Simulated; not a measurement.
# BBr₂F: trial inputs and their diagnosis

Aim: try 3 inputs for BBr₂F as typed, read how each ends, and find what has to change.

Program: an electronic-structure code, Gaussian basis. Level of theory: the settings change from run to run. These are calculated values, not measurements.

## Step 1: The relaxed structure

The structure was relaxed beforehand with PBE0-D4 in a triple-zeta def2 set.

SMILES `FB(Br)Br`, 4 atoms, charge 0, spin multiplicity 1.

Atoms are counted from 1 here; the program's logs count them from 0.

Bond lengths: F1–B2 1.307 Å, B2–Br3 1.901 Å, B2–Br4 1.901 Å. Angles: F1–B2–Br3 119.1°, F1–B2–Br4 119.1°, Br3–B2–Br4 121.8°.

## Step 2: Input 1

The input, in.yaml:

```yaml
crystal:
  periodic: [false, false, false]
  atoms:
    - {symbol: F, position_ang: [1.336279, 0.443607, 0.346472]}
    - {symbol: B, position_ang: [0.138198, 0.028051, 0.027989]}
    - {symbol: Br, position_ang: [-0.470947, -1.642032, 0.700916]}
    - {symbol: Br, position_ang: [-0.947929, 1.110075, -1.095678]}
basis:
  gaussian: {orbitals: cc-pVTZ, final_grid: {core_spheres: 20, valence_spheres: 16, degree: 47}}
hamiltonian: {xc: {name: PBE1PBE}}
scf: {lower_state_search: light}
output: {forces: true}
```

Launch:

```sh
$ dft run in.yaml --threads 4 --pin off --events-out ev --progress --plain --max-ram 10444MiB
```

Output:

```text
Error: YAML parse error: error: line 10 column 19: hamiltonian.xc: no functional is named "PBE1PBE"; the names, which are not case-sensitive, are SVWN5, SPW92, PBE, PBE0, PBEsol, revPBE, revPBE0, RPBE, rPW86-PBE, HSE06, wPBEh, LC-wPBE, HISS, HF, BLYP, B3LYP, B3LYP5, BHLYP, CAM-B3LYP, r2SCAN, r2SCANh, r2SCAN0, r2SCAN50, B97, wB97, wB97X, wB97X-V, B97M-V, wB97M-V, B2PLYP, B2GP-PLYP, PBE0-DH, PBE-QIDH
  --> <input>:10:19
   |
 8 | basis:
 9 |   gaussian: {orbitals: cc-pVTZ, final_grid: {core_spheres: 20, valence_spheres: 16,…
10 | hamiltonian: {xc: {name: PBE1PBE}}
   |                   ^ hamiltonian.xc: no functional is named "PBE1PBE"; the names, which are not case-sensitive, are SVWN5, SPW92, PBE, PBE0, PBEsol, revPBE, revPBE0, RPBE, rPW86-PBE, HSE06, wPBEh, LC-wPBE, HISS, HF, BLYP, B3LYP, B3LYP5, BHLYP, CAM-B3LYP, r2SCAN, r2SCANh, r2SCAN0, r2SCAN50, B97, wB97, wB97X, wB97X-V, B97M-V, wB97M-V, B2PLYP, B2GP-PLYP, PBE0-DH, PBE-QIDH
11 | scf: {lower_state_search: light}
12 | output: {forces: true}
   |
```

Run time: 0.05 s. Hardware: 4 threads of Arm Neoverse V2, shared host.

What is wrong: The program refused the input. The method's name isn't one that the program takes here. Fix: name a functional that the program knows.

## Step 3: Input 2

The input, in.yaml:

```yaml
crystal:
  periodic: [false, false, false]
  atoms:
    - {symbol: F, position_ang: [1.364134, 0.487098, 0.365183]}
    - {symbol: B, position_ang: [0.159918, 0.034173, 0.029864]}
    - {symbol: Br, position_ang: [-0.466433, -1.654074, 0.692119]}
    - {symbol: Br, position_ang: [-0.914042, 1.124286, -1.134251]}
basis:
  gaussian: {orbitals: cc-pVDZ, nuclear_model: gaussian}
total_charge: -2
hamiltonian: {xc: {name: r2SCAN50}}
```

The command is unchanged.

Output, shortened:

```text
Functional definition: r2SCAN50
  name "r2SCAN50"
  cite "Bursch, Neugebauer, Ehlert & Grimme, J. Chem. Phys. 156, 134105 (2022) doi:10.1063/5.0086040"
  cite "Furness, Kaplan, Ning, Perdew & Sun, J. Phys. Chem. Lett. 11, 8208 (2020) doi:10.1021/acs.jpclett.0c02405"
  cite "Furness, Kaplan, Ning, Perdew & Sun, J. Phys. Chem. Lett. 11, 9248 (2020) doi:10.1021/acs.jpclett.0c03077"
  parent r2scan
[...]
890 factors; integrals over basis functions are off by at most 6.4e-4 eV
[...]
mean field -143475.00014750 eV, -5272.6090045725 hartree, gradient 3.8e-5 eV, S^2 0.000000; 0 other end points of the search recorded, 0 dependent functions left out
reference -143475.00015172 eV, -5272.6090047276 hartree; 43, 43 occupied and 39, 39 virtual orbitals, 890 factors
Total energy: -143475.00015172 eV, -5272.6090047276 hartree
```

Wall time 1.8 s (4 threads of Arm Neoverse V2, shared host).

What is wrong: The run converged, but a converged run isn't a right one. The charge is far from anything that the molecule holds. Its coordinates are also moved off the relaxed structure. It asks for charge -2; the species has 0. Its energy belongs to another ion. Cure: type the charge that the molecule really has.

## Step 4: Input 3

The input, in.yaml:

```yaml
crystal:
  periodic: [false, false, false]
  atoms:
    - {symbol: F, position_ang: [0.939840, 0.302103, 0.219634]}
    - {symbol: B, position_ang: [0.082210, 0.006899, -0.001401]}
    - {symbol: Br, position_ang: [-0.269201, -1.001179, 0.430494]}
    - {symbol: Br, position_ang: [-0.660073, 0.760112, -0.629698]}
basis:
  gaussian: {orbitals: def2-TZVPP}
hamiltonian: {xc: {name: B97}}
output: {forces: true}
```

The command is unchanged.

Output, shortened:

```text
Functional definition: B97
  name "B97"
  cite "Becke, J. Chem. Phys. 107, 8554 (1997) doi:10.1063/1.475007"
[...]
      + integral(e_c_pw_opposite_spin*poly(b97_u_opposite, cos0, cos1, cos2))
1151 factors; their error is unknown
[...]
mean field -143429.75758014 eV, -5270.9463708886 hartree, gradient 1.7e-5 eV, S^2 0.000000; 0 other end points of the search recorded, 0 dependent functions left out
[...]
reference -143429.75759847 eV, -5270.9463715623 hartree; 42, 42 occupied and 116, 116 virtual orbitals, 1151 factors
Total energy: -143429.75759847 eV, -5270.9463715623 hartree
Atom 0 at     0.939840     0.302103     0.219634 Å, force    75.976887    27.176804    17.588391 eV/Å
Atom 1 at     0.082210     0.006899    -0.001401 Å, force    10.474453    23.353244   -15.936142 eV/Å
Atom 2 at    -0.269201    -1.001179     0.430494 Å, force   -35.255795  -105.935231    44.572106 eV/Å
Atom 3 at    -0.660073     0.760112    -0.629698 Å, force   -51.195545    55.405183   -46.224355 eV/Å
Dipole moment:     0.119372     0.039724     0.030231 e Å
```

Wall time 3.7 s (4 threads of Arm Neoverse V2, shared host); peak memory 0.46 GiB.

**Diagnosis.** The run converged, but a converged run isn't a right one. The geometry is squeezed well below its size. The shortest distance is 0.93 Å (F1–B2), against 1.31 Å in the relaxed molecule. Its coordinates are also moved off the relaxed structure. Its energy is no property of the relaxed molecule. Cure: use the relaxed coordinates.

## Step 5: How the tries ended

```tsv
input	level	ended	cause	time
1	PBE1PBE/cc-pVTZ	refused	the method's name isn't one that the program takes here	0.05 s
2	r2SCAN50/cc-pVDZ	converged	the charge is far from anything that the molecule holds	1.8 s
3	B97/def2-TZVPP	converged	the geometry is squeezed well below its size	3.7 s
```

**Reading.** 1 refused, 2 converged. A refusal costs next to no computing time. The dangerous case is the input that converges on a wrong geometry, charge, spin, basis or grid: often only a look at the input shows it.
